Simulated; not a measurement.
# GaIr: response properties, part 2 of 2

Aim: for GaIr, find the equilibrium cell, relax to small forces and stress, compute the phonons at Γ and, if it has a gap, its response to an electric field and compute the elastic constants.

DFT LDA, scalar-relativistic, plane waves, PAW.

## 6. Elastic constants, atoms relaxed

Contents of input.yaml:

```yaml
crystal:
  lattice:
    - [2.998870721, 0.0, 0.0]
    - [0.0, 2.998870721, 0.0]
    - [0.0, 0.0, 2.998870721]
  atoms:
    - { symbol: Ga, position: [0.0, 0.0, 0.0] }
    - { symbol: Ir, position: [0.5, 0.5, 0.5] }
basis:
  ecutwfc: 420
kpoints:
  mp_grid: { grid: [14, 14, 14] }
hamiltonian:
  xc: lda
scf:
  occupations: { method: fermi_dirac, width: 0.15 }
output:
  forces: true
  stress: true
  eigenvalues: true
elastic:
  mode: relaxed_ion
  amplitude: 0.005
```

Started as:

```sh
$ dft run input.yaml --threads 1 --pin off --max-ram 2560MiB --backend cpu --events-out ev --progress --plain --runs-dir out
```

The program printed:

```text
Warning: RAYON_NUM_THREADS=1 ignored (pool sized by the plan → 1); use --threads N
band count auto-derived: 20 (N_el = 30.0; filled up to band 15; 19 by the electrons, moments and atoms)
Engine: dft, x86_64-unknown-linux-gnu
Pseudopotentials: kind: paw
Pseudopotential: Ga, paw, valence charge 13, recommended cutoff 420 eV (normal), Ga.paw
Pseudopotential: Ir, paw, valence charge 17, recommended cutoff 420 eV (normal), Ir.paw
Functional definition: SPW92
  exchange = slater_x
  correlation = pw_c
Crystal: 2 atoms, lattice volume = 26.970 Å³
Basis set: ecut = 420 eV, 515 PW (Γ)
Bands: 20, of which v1, the nominal top of the filled ones, is band 15 counted from 1 (14 counted from 0)
Symmetry: 48 space group operations
Space group: Pm-3m (ITA 221), of the structure as read, at distance tolerance 3.0e-5 Å
k-points: 120 of 2744
Non-local potential: Ga, projectors of the file, l = 0: 2, l = 1: 2, l = 2: 3, l = 3: 1
Non-local potential: Ir, projectors of the file, l = 0: 3, l = 1: 2, l = 2: 2, l = 3: 1
PAW form: soft (Blöchl's): semilocal exchange-correlation on the pseudo side does not see the compensation charge
PAW frozen core: Ga, regenerated for the run's functional, and the local potential with it (the file was generated under x = pbe(κ = 0.804, μ = 0.2195149727645171), c = pbe(β = 0.06672455060314922))
PAW frozen core: Ir, regenerated for the run's functional, and the local potential with it (the file was generated under x = pbe(κ = 0.804, μ = 0.2195149727645171), c = pbe(β = 0.06672455060314922))
PAW one-centre angular grid: Ga, 590 points (default); XC on 64 Gauss nodes
PAW one-centre angular grid: Ir, 590 points (default); XC on 64 Gauss nodes
Initial density: superposition of atomic densities (neutral atoms: chi_scale 0, normalization atom), corrected by the library's trained network
Initial wavefunctions: pseudopotential atomic-orbital guess
Functional: x = slater, c = lda
SCF iter   1: F=—  HF=-15371.204510 eV  |F-HF|=—  |Δ(HF+E_count)|=         —  Δρ=9.49e-3  dr2=1.41e-2  ethr=1.77e-3  ⟨swp⟩=4.7  Hψ=9905  notcnv=0
preconditioner: auto → none  [metal: Δε(μ)=0.021 eV  Ē_g=15.894 eV  σ=0.150 eV  W_gap=0.04  n_scr=6 (ndim 8)  ℏωp=33.5 eV  f_vac=0.000  D(μ)=0.63/eV (n_scr^D=0)  sad-step TF]
SCF iter   2: F=—  HF=-15371.202578 eV  |F-HF|=—  |Δ(HF+E_count)|=   1.93e-3  Δρ=5.31e-3  dr2=7.11e-3  ethr=4.71e-5  ⟨swp⟩=2.1  Hψ=4483  notcnv=0
SCF iter   3: F=—  HF=-15371.201165 eV  |F-HF|=—  |Δ(HF+E_count)|=   1.41e-3  Δρ=2.26e-3  dr2=5.61e-4  ethr=2.37e-5  ⟨swp⟩=2.0  Hψ=3518  notcnv=0
SCF iter   4: F=—  HF=-15371.200678 eV  |F-HF|=—  |Δ(HF+E_count)|=   4.87e-4  Δρ=2.62e-4  dr2=5.65e-6  ethr=1.87e-6  ⟨swp⟩=2.0  Hψ=3274  notcnv=0
SCF iter   5: F=—  HF=-15371.200681 eV  |F-HF|=—  |Δ(HF+E_count)|=   2.78e-6  Δρ=3.31e-5  dr2=1.36e-7  ethr=1.88e-8  ⟨swp⟩=2.5  Hψ=3893  notcnv=0
SCF iter   6: F=—  HF=-15371.200680 eV  |F-HF|=—  |Δ(HF+E_count)|=   1.12e-6  Δρ=4.42e-6  dr2=2.83e-9  ethr=4.54e-10  ⟨swp⟩=2.0  Hψ=4075  notcnv=0
SCF iter   7: F=—  HF=-15371.200680 eV  |F-HF|=—  |Δ(HF+E_count)|=  8.55e-10  Δρ=7.18e-7  dr2=5.80e-11  ethr=9.44e-12  ⟨swp⟩=2.2  Hψ=3737  notcnv=0
SCF iter   8: F=—  HF=-15371.200680 eV  |F-HF|=—  |Δ(HF+E_count)|=  4.00e-11  Δρ=4.06e-8  dr2=1.20e-13  ethr=1.93e-13 (applied; sched 1.00e-12)  ⟨swp⟩=2.1  Hψ=3786  notcnv=0
SCF iter   9: F=-15371.200680 eV  HF=-15371.200680 eV  |F-HF|=7.28e-12  |Δ(HF+E_count)|=  7.28e-12  Δρ=1.12e-9  dr2=1.48e-16  ethr=1.00e-12  ⟨swp⟩=4.1  Hψ=7960  notcnv=0
SCF 1 converged in 9 iterations: F = -15371.200680 eV  dr2 = 1.48e-16
Crystal: 2 atoms, lattice volume = 26.700 Å³
Basis set: ecut = 420 eV, 497 PW (Γ)
Symmetry: 16 space group operations
k-points: 288 of 2744
Initial density: handed on by an earlier stage of this run
Initial wavefunctions: those handed on with the density
iter 1 solved again at ethr=5.19e-7 eV; its pass at ethr=3.10e-3 eV (dr2=1.56e-4 eV) is discarded
SCF iter   1: F=—  HF=-15371.198054 eV  |F-HF|=—  |Δ(HF+E_count)|=         —  Δρ=1.25e-3  dr2=1.14e-4  ethr=5.19e-7  ⟨swp⟩=2.1  Hψ=33956  notcnv=0
preconditioner: auto → none  [metal: Δε(μ)=0.008 eV  Ē_g=15.997 eV  σ=0.150 eV  W_gap=0.01  n_scr=6 (ndim 8)  ℏωp=33.7 eV  f_vac=0.000  D(μ)=0.64/eV (n_scr^D=0)]
SCF iter   2: F=—  HF=-15371.198028 eV  |F-HF|=—  |Δ(HF+E_count)|=   2.60e-5  Δρ=5.79e-4  dr2=2.04e-5  ethr=3.81e-7  ⟨swp⟩=1.0  Hψ=5760  notcnv=0
SCF iter   3: F=—  HF=-15371.198023 eV  |F-HF|=—  |Δ(HF+E_count)|=   5.59e-6  Δρ=7.74e-5  dr2=6.78e-7  ethr=6.79e-8  ⟨swp⟩=2.0  Hψ=7880  notcnv=0
SCF iter   4: F=—  HF=-15371.198020 eV  |F-HF|=—  |Δ(HF+E_count)|=   2.27e-6  Δρ=1.48e-5  dr2=2.80e-8  ethr=2.26e-9  ⟨swp⟩=2.0  Hψ=8665  notcnv=0
SCF iter   5: F=—  HF=-15371.198020 eV  |F-HF|=—  |Δ(HF+E_count)|=   3.55e-8  Δρ=3.82e-6  dr2=1.40e-9  ethr=9.35e-11  ⟨swp⟩=2.0  Hψ=8689  notcnv=0
SCF iter   6: F=—  HF=-15371.198020 eV  |F-HF|=—  |Δ(HF+E_count)|=  6.37e-11  Δρ=5.22e-7  dr2=2.41e-11  ethr=4.65e-12  ⟨swp⟩=2.0  Hψ=7397  notcnv=0
SCF iter   7: F=—  HF=-15371.198020 eV  |F-HF|=—  |Δ(HF+E_count)|=  3.64e-12  Δρ=4.43e-8  dr2=2.65e-13  ethr=8.02e-14 (applied; sched 1.00e-12)  ⟨swp⟩=2.1  Hψ=9027  notcnv=0
SCF iter   8: F=-15371.198020 eV  HF=-15371.198020 eV  |F-HF|=3.64e-12  |Δ(HF+E_count)|=  3.64e-12  Δρ=1.10e-8  dr2=7.99e-15  ethr=1.00e-12  ⟨swp⟩=4.0  Hψ=20056  notcnv=0
SCF 2 converged in 8 iterations: F = -15371.198020 eV  dr2 = 7.99e-15
Crystal: 2 atoms, lattice volume = 27.239 Å³
iter 1 solved again at ethr=5.37e-8 eV; its pass at ethr=3.10e-3 eV (dr2=1.61e-5 eV) is discarded
SCF iter   1: F=—  HF=-15371.198290 eV  |F-HF|=—  |Δ(HF+E_count)|=         —  Δρ=4.95e-4  dr2=1.59e-5  ethr=5.37e-8  ⟨swp⟩=2.2  Hψ=27562  notcnv=0
preconditioner: auto → none  [metal: Δε(μ)=0.012 eV  Ē_g=15.818 eV  σ=0.150 eV  W_gap=0.02  n_scr=6 (ndim 8)  ℏωp=33.4 eV  f_vac=0.000  D(μ)=0.66/eV (n_scr^D=2)]
SCF iter   2: F=—  HF=-15371.198301 eV  |F-HF|=—  |Δ(HF+E_count)|=   1.05e-5  Δρ=2.12e-4  dr2=7.76e-7  ethr=5.29e-8  ⟨swp⟩=2.6  Hψ=9176  notcnv=0
SCF iter   3: F=—  HF=-15371.198305 eV  |F-HF|=—  |Δ(HF+E_count)|=   3.79e-6  Δρ=7.15e-5  dr2=5.52e-8  ethr=2.59e-9  ⟨swp⟩=2.2  Hψ=9299  notcnv=0
SCF iter   4: F=—  HF=-15371.198305 eV  |F-HF|=—  |Δ(HF+E_count)|=   5.38e-7  Δρ=1.54e-5  dr2=6.97e-9  ethr=1.84e-10  ⟨swp⟩=2.0  Hψ=7854  notcnv=0
SCF iter   5: F=—  HF=-15371.198305 eV  |F-HF|=—  |Δ(HF+E_count)|=   1.63e-8  Δρ=3.39e-6  dr2=1.47e-10  ethr=2.32e-11  ⟨swp⟩=2.0  Hψ=7887  notcnv=0
SCF iter   6: F=—  HF=-15371.198305 eV  |F-HF|=—  |Δ(HF+E_count)|=   1.26e-9  Δρ=1.16e-7  dr2=1.03e-12  ethr=4.91e-13 (applied; sched 1.00e-12)  ⟨swp⟩=2.3  Hψ=8997  notcnv=0
SCF iter   7: F=-15371.198305 eV  HF=-15371.198305 eV  |F-HF|=3.64e-12  |Δ(HF+E_count)|=  5.46e-12  Δρ=1.57e-8  dr2=2.68e-14  ethr=1.00e-12  ⟨swp⟩=4.2  Hψ=20274  notcnv=0
SCF 3 converged in 7 iterations: F = -15371.198305 eV  dr2 = 2.68e-14
Crystal: 2 atoms, lattice volume = 27.104 Å³
SCF iter   1: F=—  HF=-15371.200070 eV  |F-HF|=—  |Δ(HF+E_count)|=         —  Δρ=1.23e-4  dr2=8.91e-8  ethr=1.00e-12  ⟨swp⟩=8.6  Hψ=40740  notcnv=0
preconditioner: auto → none  [metal: Δε(μ)=0.015 eV  Ē_g=15.862 eV  σ=0.150 eV  W_gap=0.02  n_scr=6 (ndim 8)  ℏωp=33.5 eV  f_vac=0.000  D(μ)=0.65/eV (n_scr^D=0)]
SCF iter   2: F=—  HF=-15371.200071 eV  |F-HF|=—  |Δ(HF+E_count)|=   1.26e-6  Δρ=6.16e-5  dr2=2.14e-8  ethr=1.00e-12  ⟨swp⟩=2.0  Hψ=12500  notcnv=0
SCF iter   3: F=—  HF=-15371.200072 eV  |F-HF|=—  |Δ(HF+E_count)|=   4.20e-7  Δρ=1.55e-6  dr2=1.51e-10  ethr=1.00e-12  ⟨swp⟩=2.6  Hψ=8476  notcnv=0
SCF iter   4: F=—  HF=-15371.200072 eV  |F-HF|=—  |Δ(HF+E_count)|=  1.35e-10  Δρ=1.05e-7  dr2=1.52e-12  ethr=5.05e-13 (applied; sched 1.00e-12)  ⟨swp⟩=2.1  Hψ=9063  notcnv=0
SCF iter   5: F=-15371.200072 eV  HF=-15371.200072 eV  |F-HF|=0.00e0  |Δ(HF+E_count)|=  3.64e-12  Δρ=2.27e-8  dr2=6.23e-14  ethr=1.00e-12  ⟨swp⟩=4.3  Hψ=20224  notcnv=0
SCF 4 converged in 5 iterations: F = -15371.200072 eV  dr2 = 6.23e-14
Crystal: 2 atoms, lattice volume = 26.835 Å³
Basis set: ecut = 420 eV, 505 PW (Γ)
SCF iter   1: F=—  HF=-15371.200033 eV  |F-HF|=—  |Δ(HF+E_count)|=         —  Δρ=6.73e-5  dr2=2.70e-8  ethr=1.00e-12  ⟨swp⟩=8.6  Hψ=41455  notcnv=0
preconditioner: auto → none  [metal: Δε(μ)=0.011 eV  Ē_g=15.952 eV  σ=0.150 eV  W_gap=0.02  n_scr=6 (ndim 8)  ℏωp=33.6 eV  f_vac=0.000  D(μ)=0.64/eV (n_scr^D=0)]
SCF iter   2: F=—  HF=-15371.200034 eV  |F-HF|=—  |Δ(HF+E_count)|=   3.78e-7  Δρ=3.36e-5  dr2=6.36e-9  ethr=1.00e-12  ⟨swp⟩=2.0  Hψ=12306  notcnv=0
SCF iter   3: F=—  HF=-15371.200034 eV  |F-HF|=—  |Δ(HF+E_count)|=   1.26e-7  Δρ=1.07e-6  dr2=4.86e-11  ethr=1.00e-12  ⟨swp⟩=1.0  Hψ=5777  notcnv=0
SCF iter   4: F=—  HF=-15371.200034 eV  |F-HF|=—  |Δ(HF+E_count)|=  8.73e-11  Δρ=8.85e-8  dr2=1.08e-12  ethr=1.62e-13 (applied; sched 1.00e-12)  ⟨swp⟩=2.0  Hψ=8906  notcnv=0
SCF iter   5: F=-15371.200034 eV  HF=-15371.200034 eV  |F-HF|=3.64e-12  |Δ(HF+E_count)|=  3.64e-12  Δρ=1.68e-8  dr2=1.98e-14  ethr=1.00e-12  ⟨swp⟩=4.1  Hψ=19880  notcnv=0
SCF 5 converged in 5 iterations: F = -15371.200034 eV  dr2 = 1.98e-14
Crystal: 2 atoms, lattice volume = 26.969 Å³
Basis set: ecut = 420 eV, 511 PW (Γ)
Symmetry: 8 space group operations
k-points: 456 of 2744
iter 1 solved again at ethr=3.59e-7 eV; its pass at ethr=3.10e-3 eV (dr2=1.08e-4 eV) is discarded
SCF iter   1: F=—  HF=-15371.200087 eV  |F-HF|=—  |Δ(HF+E_count)|=         —  Δρ=1.07e-3  dr2=1.33e-4  ethr=3.59e-7  ⟨swp⟩=2.4  Hψ=50900  notcnv=0
preconditioner: auto → none  [metal: Δε(μ)=0.006 eV  Ē_g=15.908 eV  σ=0.150 eV  W_gap=0.01  n_scr=6 (ndim 8)  ℏωp=33.5 eV  f_vac=0.000  D(μ)=0.64/eV (n_scr^D=0)]
SCF iter   2: F=—  HF=-15371.200047 eV  |F-HF|=—  |Δ(HF+E_count)|=   4.08e-5  Δρ=4.68e-4  dr2=2.05e-5  ethr=3.59e-7  ⟨swp⟩=1.0  Hψ=9131  notcnv=0
SCF iter   3: F=—  HF=-15371.200039 eV  |F-HF|=—  |Δ(HF+E_count)|=   7.37e-6  Δρ=3.74e-5  dr2=6.80e-8  ethr=6.85e-8  ⟨swp⟩=1.5  Hψ=9929  notcnv=0
SCF iter   4: F=—  HF=-15371.200041 eV  |F-HF|=—  |Δ(HF+E_count)|=   1.93e-6  Δρ=5.53e-6  dr2=2.59e-9  ethr=2.27e-10  ⟨swp⟩=2.1  Hψ=14191  notcnv=0
SCF iter   5: F=—  HF=-15371.200041 eV  |F-HF|=—  |Δ(HF+E_count)|=  6.15e-10  Δρ=2.27e-6  dr2=6.08e-10  ethr=8.62e-12  ⟨swp⟩=2.0  Hψ=14099  notcnv=0
SCF iter   6: F=—  HF=-15371.200041 eV  |F-HF|=—  |Δ(HF+E_count)|=  4.27e-10  Δρ=7.40e-7  dr2=5.88e-11  ethr=2.03e-12  ⟨swp⟩=2.0  Hψ=11505  notcnv=0
SCF iter   7: F=—  HF=-15371.200041 eV  |F-HF|=—  |Δ(HF+E_count)|=  4.55e-11  Δρ=1.20e-7  dr2=1.55e-12  ethr=1.96e-13 (applied; sched 1.00e-12)  ⟨swp⟩=2.1  Hψ=11967  notcnv=0
SCF iter   8: F=-15371.200041 eV  HF=-15371.200041 eV  |F-HF|=1.82e-12  |Δ(HF+E_count)|=  3.64e-12  Δρ=1.01e-8  dr2=1.04e-14  ethr=1.00e-12  ⟨swp⟩=4.3  Hψ=32163  notcnv=0
SCF 6 converged in 8 iterations: F = -15371.200041 eV  dr2 = 1.04e-14
iter 1 solved again at ethr=1.24e-9 eV; its pass at ethr=3.10e-3 eV (dr2=3.71e-7 eV) is discarded
SCF iter   1: F=—  HF=-15371.200037 eV  |F-HF|=—  |Δ(HF+E_count)|=         —  Δρ=2.04e-4  dr2=3.69e-7  ethr=1.24e-9  ⟨swp⟩=2.1  Hψ=46166  notcnv=0
SCF iter   2: F=—  HF=-15371.200040 eV  |F-HF|=—  |Δ(HF+E_count)|=   3.18e-6  Δρ=1.02e-4  dr2=8.38e-8  ethr=1.23e-9  ⟨swp⟩=1.0  Hψ=9120  notcnv=0
SCF iter   3: F=—  HF=-15371.200041 eV  |F-HF|=—  |Δ(HF+E_count)|=   1.07e-6  Δρ=4.53e-6  dr2=1.42e-9  ethr=2.79e-10  ⟨swp⟩=1.0  Hψ=9136  notcnv=0
SCF iter   4: F=—  HF=-15371.200041 eV  |F-HF|=—  |Δ(HF+E_count)|=  1.07e-10  Δρ=1.67e-6  dr2=7.28e-11  ethr=4.73e-12  ⟨swp⟩=2.0  Hψ=14044  notcnv=0
SCF iter   5: F=—  HF=-15371.200041 eV  |F-HF|=—  |Δ(HF+E_count)|=  2.26e-10  Δρ=3.61e-7  dr2=3.19e-12  ethr=2.43e-13 (applied; sched 1.00e-12)  ⟨swp⟩=2.0  Hψ=12252  notcnv=0
SCF iter   6: F=-15371.200041 eV  HF=-15371.200041 eV  |F-HF|=1.82e-12  |Δ(HF+E_count)|=  1.27e-11  Δρ=3.49e-8  dr2=2.03e-14  ethr=1.00e-12  ⟨swp⟩=3.1  Hψ=36975  notcnv=0
SCF 7 converged in 6 iterations: F = -15371.200041 eV  dr2 = 2.03e-14
SCF iter   1: F=—  HF=-15371.200520 eV  |F-HF|=—  |Δ(HF+E_count)|=         —  Δρ=1.34e-5  dr2=1.01e-9  ethr=1.00e-12  ⟨swp⟩=8.8  Hψ=63318  notcnv=0
preconditioner: auto → none  [metal: Δε(μ)=0.005 eV  Ē_g=15.908 eV  σ=0.150 eV  W_gap=0.01  n_scr=6 (ndim 8)  ℏωp=33.5 eV  f_vac=0.000  D(μ)=0.64/eV (n_scr^D=0)]
SCF iter   2: F=—  HF=-15371.200520 eV  |F-HF|=—  |Δ(HF+E_count)|=   1.53e-8  Δρ=6.68e-6  dr2=2.52e-10  ethr=1.00e-12  ⟨swp⟩=1.0  Hψ=12768  notcnv=0
SCF iter   3: F=—  HF=-15371.200520 eV  |F-HF|=—  |Δ(HF+E_count)|=   5.09e-9  Δρ=6.19e-8  dr2=6.97e-13  ethr=8.39e-13 (applied; sched 1.00e-12)  ⟨swp⟩=1.0  Hψ=9120  notcnv=0
SCF iter   4: F=-15371.200520 eV  HF=-15371.200520 eV  |F-HF|=7.28e-12  |Δ(HF+E_count)|=  3.64e-12  Δρ=7.99e-9  dr2=4.98e-15  ethr=1.00e-12  ⟨swp⟩=4.1  Hψ=31511  notcnv=0
SCF 8 converged in 4 iterations: F = -15371.200520 eV  dr2 = 4.98e-15
SCF iter   1: F=—  HF=-15371.200520 eV  |F-HF|=—  |Δ(HF+E_count)|=         —  Δρ=1.34e-5  dr2=1.01e-9  ethr=1.00e-12  ⟨swp⟩=8.8  Hψ=64385  notcnv=0
SCF iter   2: F=—  HF=-15371.200520 eV  |F-HF|=—  |Δ(HF+E_count)|=   1.53e-8  Δρ=6.68e-6  dr2=2.52e-10  ethr=1.00e-12  ⟨swp⟩=1.0  Hψ=12768  notcnv=0
SCF iter   3: F=—  HF=-15371.200520 eV  |F-HF|=—  |Δ(HF+E_count)|=   5.08e-9  Δρ=6.00e-8  dr2=6.62e-13  ethr=8.39e-13 (applied; sched 1.00e-12)  ⟨swp⟩=1.0  Hψ=9120  notcnv=0
SCF iter   4: F=-15371.200520 eV  HF=-15371.200520 eV  |F-HF|=3.64e-12  |Δ(HF+E_count)|=  3.64e-12  Δρ=7.88e-9  dr2=5.05e-15  ethr=1.00e-12  ⟨swp⟩=4.1  Hψ=31545  notcnv=0
SCF 9 converged in 4 iterations: F = -15371.200520 eV  dr2 = 5.05e-15
SCF converged after 9 iterations
Free energy (F): -15371.200680 eV
Harris-Foulkes:  -15371.200680 eV  (|F-HF|=7.28e-12)
Internal energy: -15371.149987 eV  (E = F + TS)
E sigma→0 (E₀):  -15371.175333 eV
Entropy (-TS):   -0.050693 eV (-25.347 meV/atom)
Fermi energy:    20.818277 eV
--- Per-component energies (eV) ---
  E_band       = -67.449677
  E_kinetic    = 746.057348
  E_local      = -2597.886213  (includes V_loc(G=0)·N_el)
  E_nonlocal   = 508.869088
  E_hartree    = 1146.629312
  E_xc         = -337.329511
  E_vxc        = -361.307048  (∫ρ·V_xc dr)
  E_paw        = -10868.781954  (= ΣΔE_a)
  E_vpaw       = -656.441409  (= ΣTr[D̂ρ^β])
  E_aug_tail   = -0.000067  (compensation charges beyond the density's cutoff)
  E_ewald      = -3970.848072
  E_core_change = 2.140082  (= ΣΔE_core)
  E_smearing   = -0.050693  (= −TS)
  E_closure    = -0.000000  (closes the sum)
  Σ components = -15371.200680   (vs F -15371.200680, Δ=0.00e0)
--- Forces (eV/Å), atoms counted from 1 ---
  atom   1  Ga    -0.00000000     0.00000000     0.00000000
  atom   2  Ir     0.00000000    -0.00000000    -0.00000000
  max |Σ_I F_I| component: 5.30e-29 eV/Å
--- Stress (GPa, compression-positive) ---
       -0.000235       0.000000       0.000000
        0.000000      -0.000235       0.000000
        0.000000       0.000000      -0.000235
  P = ⅓ Tr σ = -0.0002 GPa (-0.002 kbar)
--- Band table (eV; the first three rows and the last of 120) ---
  k-point 0: bands = ["-71.7397", "-28.5359", "-28.5359", "-28.5359", "5.1373", "5.1373", "5.4052", "5.4052", "5.4052", "7.7797", "15.5930", "15.5930", "19.4188", "19.4188", "19.4188", "24.6569", "24.6569", "24.6569", "30.2506", "33.5941"]
  k-point 1: bands = ["-71.7394", "-28.5437", "-28.5353", "-28.5353", "5.1409", "5.1501", "5.4027", "5.4027", "5.4068", "7.8840", "15.6080", "15.6224", "19.2436", "19.2436", "19.4210", "24.0823", "24.9335", "24.9335", "30.6964", "33.2499"]
  k-point 2: bands = ["-71.7386", "-28.5657", "-28.5335", "-28.5335", "5.1507", "5.1857", "5.3956", "5.3956", "5.4113", "8.1937", "15.6506", "15.6706", "18.8181", "18.8181", "19.4273", "22.9043", "25.6645", "25.6645", "31.3484", "32.4576"]
  k-point 119: bands = ["-71.7235", "-28.6593", "-28.6593", "-28.6593", "5.2504", "5.2504", "5.2504", "5.5724", "5.5724", "14.0538", "14.0538", "14.0538", "19.0510", "20.8168", "20.8168", "24.4309", "24.4309", "24.4309", "27.2765", "28.2590"]
--- Elastic constants: 2 strain directions × 4 members + reference (group order 48) ---
  dense FFT box of the reference and of every strained cell: 24×24×24
  strains applied: 11, 23; error gains: componentwise 1.00 (the most a stress slope's error grows in a printed constant), spectral 1.73 (1 for all six strains in a standard setting)
  C = ∂σ_k/∂η_j (tension-positive GPa; Voigt order 11 22 33 23 13 12):
       298.162    237.271    237.271     -0.000     -0.000     -0.000
       237.271    298.162    237.271     -0.000     -0.000     -0.000
       237.271    237.271    298.162     -0.000     -0.000     -0.000
        -0.000     -0.000      0.000     75.859     -0.000      0.000
         0.000      0.000     -0.000      0.000     75.859     -0.000
        -0.000      0.000      0.000      0.000     -0.000     75.859
  reference stress σ⁰ (GPa):      0.000      0.000      0.000     -0.000     -0.000     -0.000
  C* (energy form; C + prestress term) asymmetry max|C*_kj − C*_jk| = 2.842e-14 GPa — a small one proves nothing (zero by symmetry where the batch's group is 432, −43m or m−3m); a large one is finite-difference/SCF noise where every solve meets its electron count
  moduli (Voigt/Reuss/Hill, GPa): K = 257.57/257.57/257.57   G = 57.69/47.51/52.60   E = 147.75   ν = 0.404
  mechanically stable: yes (min eigenvalue of sym C = 60.89 GPa)
  strain η (Voigt 11):  stress-route row diagonal C_11 = 298.16 GPa, energy-path curvature d²(F+E_count+ΔE)/dδ²/Ω₀ = 298.19 GPa
    cells at ±δ against ±2δ: C11 298.65 and 300.12 GPa, apart by 0.49 % of the column's largest entry
         δ    σ_11 (GPa)             F (eV)   n_scf  n_hpsi   n_pw
    -1.000e-2      -3.2592      -15371.1980203       8  106074    544   relax 0 steps, max|allowed force component| 3.25e-30 eV/Å
    -5.000e-3      -1.5583      -15371.2000339       5   92970    552   relax 0 steps, max|allowed force component| 1.14e-29 eV/Å
     5.000e-3       1.4282      -15371.2000719       5   95665    552   relax 0 steps, max|allowed force component| 9.37e-30 eV/Å
     1.000e-2       2.7432      -15371.1983051       7   95705    552   relax 0 steps, max|allowed force component| 2.56e-28 eV/Å
  strain η (Voigt 23):  stress-route row diagonal C_44 = 75.86 GPa, energy-path curvature d²(F+E_count+ΔE)/dδ²/Ω₀ = 75.86 GPa
    cells at ±δ against ±2δ: C44 75.89 and 75.97 GPa, apart by 0.11 % of the column's largest entry
         δ    σ_23 (GPa)             F (eV)   n_scf  n_hpsi   n_pw
    -1.000e-2      -0.7597      -15371.2000412       8  161263    552   relax 0 steps, max|allowed force component| 2.63e-29 eV/Å
    -5.000e-3      -0.3794      -15371.2005197       4  125178    552   relax 0 steps, max|allowed force component| 2.60e-29 eV/Å
     5.000e-3       0.3794      -15371.2005197       4  124063    552   relax 0 steps, max|allowed force component| 2.52e-29 eV/Å
     1.000e-2       0.7597      -15371.2000412       6  135033    552   relax 0 steps, max|allowed force component| 2.17e-28 eV/Å
```

Run time: 41 s. Hardware: 1 thread of an x86-64 CPU, shared host; peak memory 0.53 GiB.

Derived from the tensor and the density, 16.128 g/cm³, with v_l = √((B+4G/3)/ρ), v_t = √(G/ρ), v_m = [(2/v_t³+1/v_l³)/3]^(−1/3) and Θ = (ħ/k_B)·v_m·(6π²n/V)^(1/3):

| quantity | value |
| --- | --- |
| bulk modulus B | 257.6 GPa |
| shear modulus G | 52.6 GPa |
| B/G | 4.90 |
| universal anisotropy index | 1.07 |
| sound speeds v_l, v_t | 4508, 1806 m/s |
| Debye temperature Θ | 256 K |

Young's modulus by Cartesian direction:

```tsv
direction	E (GPa)
(1, 0, 0)	88
(0, 1, 0)	88
(0, 0, 1)	88
(1, 1, 0)	155
(1, 0, 1)	155
(0, 1, 1)	155
(1, 1, 1)	207
```

## 7. Results

What follows sums up all 2 parts. Changes of volume or cell count from the first structure of part 1.

```
                                                               quantity                                                                      value
                                                           relaxed cell  a = 2.999 Å, b = 2.999 Å, c = 2.999 Å, α = 90.00°, β = 90.00°, γ = 90.00°
                                                   space group (0.01 Å)                                                            Pm-3m (No. 221)
                                                                 volume                                                              13.48 Å³/atom
formation energy (elements from runs with the same settings, not shown)                                                              -0.40 eV/atom
                                                     optical modes at Γ                                                                   181 cm⁻¹
                                            C11, C12, C44 (relaxed-ion)                                                           298, 237, 76 GPa
                                           B, G, E (Hill) (relaxed-ion)                                                           258, 53, 148 GPa
                                            Poisson ratio (relaxed-ion)                                                                       0.40
                                                      Debye temperature                                                                      256 K
```

What this shows: Relaxation lowered the volume by 0.5 %. LDA usually gives cells that are too small. All optical modes at Γ are real, so no distortion that keeps the cell lowers the energy to second order; that says nothing of other wave vectors. It is stable against strain: the least eigenvalue of C is 61 GPa. By Pugh's rule of thumb B/G = 4.90 (over 1.75) points to a ductile solid; Young's modulus ranges from about 88 to 207 GPa with direction. The runs treat Ir without spin-orbit coupling. For a metal these values are sensitive to the k mesh.
